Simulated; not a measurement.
# LiZn3: single points about a listed cell

How do energy, forces, pressure and gap of LiZn3 change under further strains and shifts, swapped elements, distortions that keep the symmetry? Each case is one self-consistent run.

Computed with an electronic-structure code (DFT PBEsol, scalar-relativistic, plane waves, PAW, unless a step's input says otherwise).

**1. Starting point**

Symmetry: P-6m2, No. 187, hexagonal system. Conventional cell: a = 2.798 Å, b = 2.798 Å, c = 8.827 Å, α = 90.00°, β = 90.00°, γ = 120.00°. Around Li (site symmetry -6m2) lie 6 Zn at 2.73 Å and 6 Li at 2.80 Å. Around Zn (site symmetry -6m2) lie 12 Zn at 2.74 to 2.80 Å. Zn (site symmetry 3m) has 3 Li at 2.73 Å and 9 Zn at 2.74 to 2.80 Å as nearest neighbours.

Coordinates:

```cif
data_structure
_symmetry_space_group_name_H-M 'P-6m2'
_symmetry_Int_Tables_number 187
_cell_length_a 2.7982
_cell_length_b 2.7982
_cell_length_c 8.8269
_cell_angle_alpha 90.000
_cell_angle_beta 90.000
_cell_angle_gamma 120.000
_cell_volume 59.85
loop_
_atom_site_label
_atom_site_type_symbol
_atom_site_symmetry_multiplicity
_atom_site_Wyckoff_symbol
_atom_site_fract_x
_atom_site_fract_y
_atom_site_fract_z
_atom_site_occupancy
Li1 Li 1 a 0.00000 0.00000 0.00000 1
Zn1 Zn 1 b 0.00000 0.00000 0.50000 1
Zn2 Zn 2 i 0.66667 0.33333 0.24938 1
```

The structure comes from the Materials Project (structure only).

**2. One element swapped, cell strained: Zn → Ti, first probe**

What differs from the listed cell: Ti takes all sites of Zn, and lengths are scaled by 1.138 as a first guess of the size; strain xx, yy, zz, yz, xz, xy = -2.3, -2.3, -0.8, +0.0, +0.0, +0.0 %; atoms moved by 0.25 Å root mean square, at most 0.35 Å.

File input.yaml:

```yaml
crystal:
  lattice:
    - [3.1126436955, 0.0, 0.0]
    - [-1.5563218478, 2.6956285132, 0.0]
    - [0.0, 0.0, 9.9697435519]
  atoms:
    - { symbol: Li, position: [0.0, 0.0, 0.0] }
    - { symbol: Ti, position: [0.0, 0.0, 0.5] }
    - { symbol: Ti, position: [0.66666667, 0.33333333, 0.2894379021] }
    - { symbol: Ti, position: [0.66666667, 0.33333333, 0.7105620979] }
basis:
  ecutwfc: 420
kpoints:
  mp_grid: { grid: [6, 6, 2] }
hamiltonian:
  xc: pbesol
scf:
  occupations: { method: gaussian, width: 0.1 }
output:
  forces: true
  stress: true
  eigenvalues: true
```

On the command line:

```bash
$ dft run input.yaml --threads 1 --pin off --max-ram 1331MiB --backend cpu --events-out ev --progress --plain --runs-dir out
```

The log of the run, shortened:

```text
Warning: RAYON_NUM_THREADS=1 ignored (pool sized by the plan → 1); use --threads N
[...]
Pseudopotentials: kind: paw
Pseudopotential: Li, paw, valence charge 3, recommended cutoff 420 eV (normal), Li.paw
Pseudopotential: Ti, paw, valence charge 12, recommended cutoff 420 eV (normal), Ti.paw
Functional definition: PBEsol
[...]
Crystal: 4 atoms, lattice volume = 83.651 Å³
Basis set: ecut = 420 eV, 1617 PW (Γ), exchange–correlation on 48×48×144 points (8 copies of the dense FFT grid, shifted against one another)
Bands: 24, of which v1, the nominal top of the filled ones, is band 20 counted from 1 (19 counted from 0)
Symmetry: 12 space group operations
Space group: P-6m2 (ITA 187), of the structure as read, at distance tolerance 4.4e-5 Å
k-points: 14 of 72 (time reversal used)
[...]
SCF iter   1: F=—  HF=-7623.509226 eV  |F-HF|=—  |Δ(HF+E_count)|=         —  Δρ=1.24e-2  dr2=3.61e-1  ethr=1.77e-3  ⟨swp⟩=4.2  Hψ=1282  notcnv=0
[...]
SCF iter   8: F=-7623.473948 eV  HF=-7623.473948 eV  |F-HF|=6.42e-8  |Δ(HF+E_count)|=   8.89e-8  Δρ=6.08e-6  dr2=8.13e-8  ethr=2.56e-10  ⟨swp⟩=3.7  Hψ=1314  notcnv=0
[...]
SCF converged after 8 iterations
Free energy (F): -7623.473948 eV
[...]
E sigma→0 (E₀):  -7623.456581 eV
Entropy (-TS):   -0.034733 eV (-8.683 meV/atom)
Fermi energy:    7.982013 eV
[...]
--- Forces (eV/Å), atoms counted from 1 ---
  atom   1  Li     0.00000000    -0.00000000    -0.00000000
  atom   2  Ti     0.00000000    -0.00000000    -0.00000000
  atom   3  Ti    -0.00000000     0.00000000    -0.45290777
  atom   4  Ti     0.00000000     0.00000000     0.45290777
[...]
--- Stress (GPa, compression-positive) ---
      -10.980673       0.000000      -0.000000
        0.000000     -10.980673       0.000000
       -0.000000       0.000000      -2.209406
  P = ⅓ Tr σ = -8.0569 GPa (-80.569 kbar)
--- Band table (eV; the first three rows and the last of 14) ---
  k-point 0: bands = ["-48.7313", "-48.7131", "-48.3883", "-37.7232", "-25.3170", "-25.1552", "-24.8930", "-24.8930", "-24.8723", "-24.8723", "-24.6201", "-24.6201", "-24.5830", "2.5934", "4.1261", "5.0132", "6.2224", "7.7170", "8.4039", "8.4039", "8.4164", "8.4164", "9.0119", "9.0119"]
[...]
```

It took 9.1 s on 1 thread of an x86-64 CPU, shared host; peak memory 0.33 GiB.

**3. One element swapped, cell strained: Zn → Ti**

input.yaml, as its differences from that of step 2:

```diff
@@ -13,3 +13,3 @@
 kpoints:
-  mp_grid: { grid: [6, 6, 2] }
+  mp_grid: { grid: [15, 15, 4] }
 hamiltonian:
```

On the command line:

```bash
$ dft run input.yaml --threads 1 --pin off --max-ram 1331MiB --backend cpu --events-out ev --progress --plain --runs-dir out
```

The log of the run, shortened:

```text
Warning: RAYON_NUM_THREADS=1 ignored (pool sized by the plan → 1); use --threads N
[...]
[... 4 set-up lines as earlier in the session ...]
[...]
Crystal: 4 atoms, lattice volume = 83.651 Å³
Basis set: ecut = 420 eV, 1617 PW (Γ), exchange–correlation on 48×48×144 points (8 copies of the dense FFT grid, shifted against one another)
Bands: 24, of which v1, the nominal top of the filled ones, is band 20 counted from 1 (19 counted from 0)
[... 2 set-up lines as earlier in the session ...]
k-points: 81 of 900 (time reversal used)
[...]
SCF iter   1: F=—  HF=-7623.523164 eV  |F-HF|=—  |Δ(HF+E_count)|=         —  Δρ=1.20e-2  dr2=3.18e-1  ethr=1.77e-3  ⟨swp⟩=4.1  Hψ=7610  notcnv=0
[...]
SCF iter   8: F=-7623.490641 eV  HF=-7623.490641 eV  |F-HF|=4.91e-8  |Δ(HF+E_count)|=   5.22e-8  Δρ=5.69e-6  dr2=5.97e-8  ethr=2.56e-10  ⟨swp⟩=5.2  Hψ=7363  notcnv=0
[...]
SCF converged after 8 iterations
Free energy (F): -7623.490641 eV
[...]
E sigma→0 (E₀):  -7623.479752 eV
Entropy (-TS):   -0.021779 eV (-5.445 meV/atom)
Fermi energy:    7.985727 eV
[...]
--- Forces (eV/Å), atoms counted from 1 ---
  atom   1  Li    -0.00000000    -0.00000000    -0.00000000
  atom   2  Ti    -0.00000000    -0.00000000    -0.00000000
  atom   3  Ti     0.00000000     0.00000000    -0.45079044
  atom   4  Ti     0.00000000     0.00000000     0.45079044
[...]
--- Stress (GPa, compression-positive) ---
      -11.226008       0.000000      -0.000000
       -0.000000     -11.226008       0.000000
       -0.000000       0.000000      -2.087488
  P = ⅓ Tr σ = -8.1798 GPa (-81.798 kbar)
--- Band table (eV; the first three rows and the last of 81) ---
[... band rows left out ...]
[...]
```

Run time: 30 s. Hardware: 1 thread of an x86-64 CPU, shared host; peak memory 0.43 GiB.

**4. Changed: dispersion d3bjatm, chi_scale 0.1**

input.yaml, as its differences from that of step 3:

```diff
@@ -16,7 +16,9 @@
   xc: pbesol
+  dispersion: d3bjatm
 scf:
   occupations: { method: gaussian, width: 0.1 }
+  initial_density: { chi_scale: 0.1 }
 output:
   forces: true
+  eigenvalues: true
   stress: true
-  eigenvalues: true
```

On the command line:

```bash
$ dft run input.yaml --threads 1 --pin off --max-ram 1331MiB --backend cpu --events-out ev --progress --plain --runs-dir out
```

The log of the run, shortened:

```text
Warning: RAYON_NUM_THREADS=1 ignored (pool sized by the plan → 1); use --threads N
[...]
[... 4 set-up lines as earlier in the session ...]
[...]
Crystal: 4 atoms, lattice volume = 83.651 Å³
Basis set: ecut = 420 eV, 1617 PW (Γ), exchange–correlation on 48×48×144 points (8 copies of the dense FFT grid, shifted against one another)
Bands: 24, of which v1, the nominal top of the filled ones, is band 20 counted from 1 (19 counted from 0)
[... 2 set-up lines as earlier in the session ...]
k-points: 81 of 900 (time reversal used)
[...]
SCF iter   1: F=—  HF=-7625.797959 eV  |F-HF|=—  |Δ(HF+E_count)|=         —  Δρ=5.09e-2  dr2=4.83e0  ethr=3.10e-3  ⟨swp⟩=4.2  Hψ=7663  notcnv=0
[...]
SCF iter   9: F=-7624.934751 eV  HF=-7624.934751 eV  |F-HF|=1.57e-8  |Δ(HF+E_count)|=   5.41e-8  Δρ=5.66e-6  dr2=3.21e-8  ethr=2.56e-10  ⟨swp⟩=5.0  Hψ=7505  notcnv=0
[...]
SCF converged after 9 iterations
Free energy (F): -7624.934751 eV
[...]
E sigma→0 (E₀):  -7624.923861 eV
Entropy (-TS):   -0.021780 eV (-5.445 meV/atom)
Fermi energy:    7.985730 eV
[...]
--- Forces (eV/Å), atoms counted from 1 ---
  atom   1  Li     0.00000000    -0.00000000    -0.00000000
  atom   2  Ti     0.00000000    -0.00000000    -0.00000000
  atom   3  Ti     0.00000000     0.00000000    -0.43210170
  atom   4  Ti     0.00000000     0.00000000     0.43210170
[...]
--- Stress (GPa, compression-positive) ---
      -13.862062      -0.000000      -0.000000
       -0.000000     -13.862062       0.000000
       -0.000000       0.000000      -4.479347
  P = ⅓ Tr σ = -10.7345 GPa (-107.345 kbar)
--- Band table (eV; the first three rows and the last of 81) ---
[... band rows left out ...]
[...]
```

Run time: 33 s. Hardware: 1 thread of an x86-64 CPU, shared host; peak memory 0.42 GiB.

| run | ending | energy change | pressure (GPa) | gap (eV) | force (eV/Å) | cycles | time |
| --- | --- | --- | --- | --- | --- | --- | --- |
| step 3 | converged | 0 | -8.2 | 0.00 | 0.45 | 8 | 30 s |
| variant | converged | -361.0 meV/atom (offset of the dispersion model) | -10.7 | 0.00 | 0.43 | 9 | 33 s |

Changing the dispersion term and start moves the energy by -361.0 meV/atom, and the pressure goes from -8.2 to -10.7 GPa. The dispersion term adds attraction between atoms and pulls the pressure down. Cost: 9 SCF cycles against 8.

**5. A distortion that keeps the symmetry**

The change: strain xx, yy, zz, yz, xz, xy = +0.3, +0.3, +6.3, +0.0, +0.0, +0.0 %; atoms moved by 0.10 Å root mean square, at most 0.14 Å.

File input.yaml:

```yaml
crystal:
  lattice:
    - [2.8066071437, 0.0, 0.0]
    - [-1.4033035718, 2.4305930848, 0.0]
    - [0.0, 0.0, 9.3832137588]
  atoms:
    - { symbol: Li, position: [0.0, 0.0, 0.0] }
    - { symbol: Zn, position: [0.0, 0.0, 0.5] }
    - { symbol: Zn, position: [0.66666667, 0.33333333, 0.2654055608] }
    - { symbol: Zn, position: [0.66666667, 0.33333333, 0.7345944392] }
basis:
  ecutwfc: 420
kpoints:
  mp_grid: { grid: [18, 18, 6] }
hamiltonian:
  xc: pbesol
scf:
  occupations: { method: gaussian, width: 0.1 }
output:
  forces: true
  stress: true
  eigenvalues: true
  write_density: true
  write_potential: true
  elf: true
  volumetric_format: npy
```

On the command line:

```bash
$ dft run input.yaml --threads 1 --pin off --max-ram 1331MiB --backend cpu --events-out ev --progress --plain --runs-dir out
```

The log of the run:

```text
Warning: RAYON_NUM_THREADS=1 ignored (pool sized by the plan → 1); use --threads N
Engine: dft, x86_64-unknown-linux-gnu
[... 2 set-up lines as earlier in the session ...]
Pseudopotential: Zn, paw, valence charge 12, recommended cutoff 420 eV (normal), Zn.paw
[... 1 set-up line as earlier in the session ...]
  exchange = pbesol_x
  correlation = pbesol_c
Crystal: 4 atoms, lattice volume = 64.010 Å³
Basis set: ecut = 420 eV, 1267 PW (Γ), exchange–correlation on 40×40×128 points (8 copies of the dense FFT grid, shifted against one another)
Bands: 24, of which v1, the nominal top of the filled ones, is band 20 counted from 1 (19 counted from 0)
[... 1 set-up line as earlier in the session ...]
Space group: P-6m2 (ITA 187), of the structure as read, at distance tolerance 4.0e-5 Å
k-points: 148 of 1944 (time reversal used)
Non-local potential: Li, projectors of the file, l = 0: 3, l = 1: 2, l = 2: 1
Non-local potential: Zn, projectors of the file, l = 0: 2, l = 1: 2, l = 2: 3, l = 3: 1
PAW form: soft (Blöchl's): semilocal exchange-correlation on the pseudo side does not see the compensation charge
PAW frozen core: Zn, regenerated for the run's functional, and the local potential with it (the file was generated under x = pbe(κ = 0.804, μ = 0.2195149727645171), c = pbe(β = 0.06672455060314922))
PAW one-centre angular grid: Li, 110 points (default); XC on 64 Gauss nodes
PAW one-centre angular grid: Zn, 590 points (default); XC on 64 Gauss nodes
Initial density: superposition of atomic densities (neutral atoms: chi_scale 0, normalization atom), corrected by the library's trained network
Initial wavefunctions: pseudopotential atomic-orbital guess
Functional: x = pbesol(κ = 0.804, μ = 0.12345679012345678), c = pbesol(β = 0.046)
SCF iter   1: F=—  HF=-10045.786204 eV  |F-HF|=—  |Δ(HF+E_count)|=         —  Δρ=4.75e-3  dr2=8.50e-3  ethr=1.77e-3  ⟨swp⟩=5.9  Hψ=17490  notcnv=0
preconditioner: auto → none  [metal: Δε(μ)=0.007 eV  Ē_g=10.373 eV  σ=0.100 eV  W_gap=0.04  n_scr=6 (ndim 8)  ℏωp=28.2 eV  f_vac=0.000  D(μ)=1.67/eV (n_scr^D=6)  sad-step TF]
SCF iter   2: F=—  HF=-10045.783400 eV  |F-HF|=—  |Δ(HF+E_count)|=   2.80e-3  Δρ=9.92e-4  dr2=1.39e-3  ethr=2.18e-5  ⟨swp⟩=2.0  Hψ=7099  notcnv=0
SCF iter   3: F=—  HF=-10045.784005 eV  |F-HF|=—  |Δ(HF+E_count)|=   6.05e-4  Δρ=1.38e-3  dr2=1.34e-2  ethr=3.56e-6  ⟨swp⟩=2.0  Hψ=6198  notcnv=0  recentre
SCF iter   4: F=—  HF=-10045.783032 eV  |F-HF|=—  |Δ(HF+E_count)|=   9.73e-4  Δρ=7.28e-4  dr2=2.80e-3  ethr=3.56e-6  ⟨swp⟩=2.1  Hψ=5761  notcnv=0
SCF iter   5: F=—  HF=-10045.782640 eV  |F-HF|=—  |Δ(HF+E_count)|=   3.91e-4  Δρ=1.98e-4  dr2=9.14e-5  ethr=3.56e-6  ⟨swp⟩=1.4  Hψ=3741  notcnv=0
SCF iter   6: F=—  HF=-10045.782645 eV  |F-HF|=—  |Δ(HF+E_count)|=   4.69e-6  Δρ=7.77e-5  dr2=2.68e-6  ethr=2.34e-7  ⟨swp⟩=1.3  Hψ=3734  notcnv=0
SCF iter   7: F=—  HF=-10045.782648 eV  |F-HF|=—  |Δ(HF+E_count)|=   2.79e-6  Δρ=3.75e-5  dr2=4.15e-7  ethr=6.88e-9  ⟨swp⟩=2.0  Hψ=6083  notcnv=0
SCF iter   8: F=-10045.782648 eV  HF=-10045.782648 eV  |F-HF|=2.95e-8  |Δ(HF+E_count)|=   2.73e-7  Δρ=4.39e-6  dr2=8.59e-9  ethr=2.56e-10  ⟨swp⟩=9.9  Hψ=27516  notcnv=0
SCF 1 converged in 8 iterations: F = -10045.782648 eV  dr2 = 8.59e-9
SCF converged after 8 iterations
Free energy (F): -10045.782648 eV
Harris-Foulkes:  -10045.782648 eV  (|F-HF|=2.95e-8)
Internal energy: -10045.774127 eV  (E = F + TS)
E sigma→0 (E₀):  -10045.778387 eV
Entropy (-TS):   -0.008521 eV (-2.130 meV/atom)
Fermi energy:    7.979302 eV
--- Per-component energies (eV) ---
  E_band       = -24.163173
  E_kinetic    = 413.748390
  E_local      = -6492.734818  (includes V_loc(G=0)·N_el)
  E_nonlocal   = 1802.819653
  E_hartree    = 2804.844298
  E_xc         = -417.977826
  E_vxc        = -171.549757  (∫ρ·V_xc dr)
  E_paw        = -5383.885051  (= ΣΔE_a)
  E_vpaw       = -1186.129821  (= ΣTr[D̂ρ^β])
  E_aug_tail   = -0.001025  (compensation charges beyond the density's cutoff)
  E_ewald      = -2774.979812
  E_core_change = 2.392065  (= ΣΔE_core)
  E_smearing   = -0.008521  (= −TS)
  E_closure    = -0.000000  (closes the sum)
  Σ components = -10045.782648   (vs F -10045.782648, Δ=0.00e0)
--- Forces (eV/Å), atoms counted from 1 ---
  atom   1  Li     0.00000000    -0.00000000     0.00000000
  atom   2  Zn     0.00000000    -0.00000000     0.00000000
  atom   3  Zn     0.00000000     0.00000000    -0.21857081
  atom   4  Zn     0.00000000     0.00000000     0.21857081
  max |Σ_I F_I| component: 5.55e-17 eV/Å
--- Stress (GPa, compression-positive) ---
       -4.345684       0.000000       0.000000
        0.000000      -4.345684       0.000000
        0.000000       0.000000      -8.319430
  P = ⅓ Tr σ = -5.6703 GPa (-56.703 kbar)
--- Band table (eV; the first three rows and the last of 148) ---
  k-point 0: bands = ["-37.8710", "-1.7679", "-0.3195", "-0.1632", "0.4928", "0.4928", "0.5464", "0.5938", "0.5938", "0.6984", "0.6984", "0.8606", "0.8606", "0.8957", "1.0687", "1.0687", "1.1367", "1.1367", "2.7819", "5.8789", "8.3966", "15.0737", "15.4874", "22.7262"]
  k-point 1: bands = ["-37.8710", "-1.7648", "-0.3273", "-0.1626", "0.4928", "0.4928", "0.5476", "0.5938", "0.5938", "0.6984", "0.6984", "0.8606", "0.8606", "0.8720", "1.0687", "1.0687", "1.1367", "1.1367", "2.8923", "5.5894", "8.8176", "13.7335", "16.9078", "22.7612"]
  k-point 2: bands = ["-37.8710", "-1.7585", "-0.3428", "-0.1616", "0.4928", "0.4928", "0.5502", "0.5938", "0.5938", "0.6984", "0.6984", "0.8286", "0.8605", "0.8605", "1.0689", "1.0689", "1.1366", "1.1366", "3.1517", "5.0754", "9.7610", "12.3057", "18.5618", "22.2814"]
  k-point 147: bands = ["-37.8340", "0.1390", "0.2037", "0.2649", "0.3416", "0.4094", "0.6296", "0.7210", "0.7225", "0.7347", "0.7448", "0.8511", "1.0482", "1.0630", "1.0846", "1.1356", "7.3907", "7.6143", "8.0333", "8.6695", "8.8774", "9.1245", "11.3872", "11.6388"]
```

Run time: 55 s. Hardware: 1 thread of an x86-64 CPU, shared host; peak memory 0.45 GiB.

Density in a lattice plane of the grid's cell (edges 2.81 and 9.38 Å, at 1.000 of the third edge), which holds Li and Zn.

Values in e/Å³, 12 rows by 6 columns:
```
 0.09  0.07  0.07  0.07  0.07  0.07
 0.09  0.11  0.15  0.17  0.15  0.11
 0.15  0.20  0.39  0.61  0.40  0.20
 0.16  0.18  0.24  0.29  0.24  0.18
 0.85  0.49  0.21  0.16  0.21  0.49
40.97  6.06  0.41  0.20  0.41  6.06
 0.85  0.49  0.21  0.16  0.21  0.49
 0.16  0.18  0.24  0.29  0.24  0.18
 0.15  0.20  0.39  0.61  0.40  0.20
 0.09  0.11  0.15  0.17  0.15  0.11
 0.09  0.07  0.07  0.07  0.07  0.07
 9.42  1.73  0.06  0.06  0.06  1.73
```
Columns run along the first of these edges and rows up along the second, over one cell in 6 and 12 even steps from the bottom left corner. Atoms in the plane (fractional): Li at (1.00, 0.00), Zn at (1.00, 0.50).

ELF in the same plane.

Ten even steps from '0' (0.00) to '9' (1.00):
```
62023202
00244420
33333333
33222223
33221223
33221223
33222223
22222222
00122210
00122210
00122210
22222222
33222223
33221223
33221223
33222223
33333333
00244420
62023202
99013109
```
Columns run along the first of these edges and rows up along the second, over one cell in 8 and 20 even steps from the bottom left corner. Atoms in the plane (fractional): Li at (1.00, 0.00), Zn at (1.00, 0.50).

Both are smooth fields of the valence electrons: close to the nuclei they are not physical.

Outside the cores ELF peaks at 0.57 between the atoms, 1.7 Å from Li.

**6. A change within a subgroup**

The change: strain xx, yy, zz, yz, xz, xy = +0.3, +0.3, -2.7, +0.0, +0.0, +0.0 %; atoms moved by 0.25 Å root mean square, at most 0.39 Å.

File input.yaml:

```yaml
crystal:
  lattice:
    - [2.8059635676, 0.0, 0.0]
    - [-1.4029817838, 2.4300357316, 0.0]
    - [0.0, 0.0, 8.5867589626]
  atoms:
    - { symbol: Li, position: [0.0, 0.0, -0.0290706825] }
    - { symbol: Zn, position: [0.0, 0.0, 0.5447461952] }
    - { symbol: Zn, position: [0.66666667, 0.33333333, 0.23062739] }
    - { symbol: Zn, position: [0.66666667, 0.33333333, 0.7536970974] }
basis:
  ecutwfc: 420
kpoints:
  mp_grid: { grid: [18, 18, 6] }
hamiltonian:
  xc: pbesol
scf:
  occupations: { method: gaussian, width: 0.1 }
output:
  forces: true
  stress: true
  eigenvalues: true
```

On the command line:

```bash
$ dft run input.yaml --threads 1 --pin off --max-ram 1331MiB --backend cpu --events-out ev --progress --plain --runs-dir out
```

The log of the run, shortened:

```text
Warning: RAYON_NUM_THREADS=1 ignored (pool sized by the plan → 1); use --threads N
[...]
[... 4 set-up lines as earlier in the session ...]
[...]
Crystal: 4 atoms, lattice volume = 58.550 Å³
Basis set: ecut = 420 eV, 1133 PW (Γ), exchange–correlation on 40×40×120 points (8 copies of the dense FFT grid, shifted against one another)
Bands: 24, of which v1, the nominal top of the filled ones, is band 20 counted from 1 (19 counted from 0)
Symmetry: 6 space group operations
Space group: P3m1 (ITA 156), of the structure as read, at distance tolerance 3.9e-5 Å
k-points: 202 of 1944 (time reversal used)
[...]
SCF iter   1: F=—  HF=-10045.422972 eV  |F-HF|=—  |Δ(HF+E_count)|=         —  Δρ=5.15e-3  dr2=2.14e-2  ethr=1.77e-3  ⟨swp⟩=5.7  Hψ=24152  notcnv=0
[...]
SCF iter   9: F=-10045.417550 eV  HF=-10045.417550 eV  |F-HF|=1.04e-7  |Δ(HF+E_count)|=   7.03e-7  Δρ=1.33e-5  dr2=8.83e-8  ethr=2.56e-10  ⟨swp⟩=4.2  Hψ=23201  notcnv=0
[...]
SCF converged after 9 iterations
Free energy (F): -10045.417550 eV
[...]
E sigma→0 (E₀):  -10045.414312 eV
Entropy (-TS):   -0.006476 eV (-1.619 meV/atom)
Fermi energy:    8.835542 eV
[...]
--- Forces (eV/Å), atoms counted from 1 ---
  atom   1  Li     0.00000000     0.00000000     0.91765260
  atom   2  Zn    -0.00000000     0.00000000    -2.16559174
  atom   3  Zn     0.00000000    -0.00000000     0.41171295
  atom   4  Zn     0.00000000    -0.00000000     0.83637691
[...]
--- Stress (GPa, compression-positive) ---
       -0.545189       0.000000      -0.000000
        0.000000      -0.545189       0.000000
       -0.000000       0.000000       6.869650
  P = ⅓ Tr σ = 1.9264 GPa (19.264 kbar)
--- Band table (eV; the first three rows and the last of 202) ---
[... band rows left out ...]
[...]
```

It took 60 s on 1 thread of an x86-64 CPU, shared host; peak memory 0.51 GiB.

(Continued in part 2 of 2.)
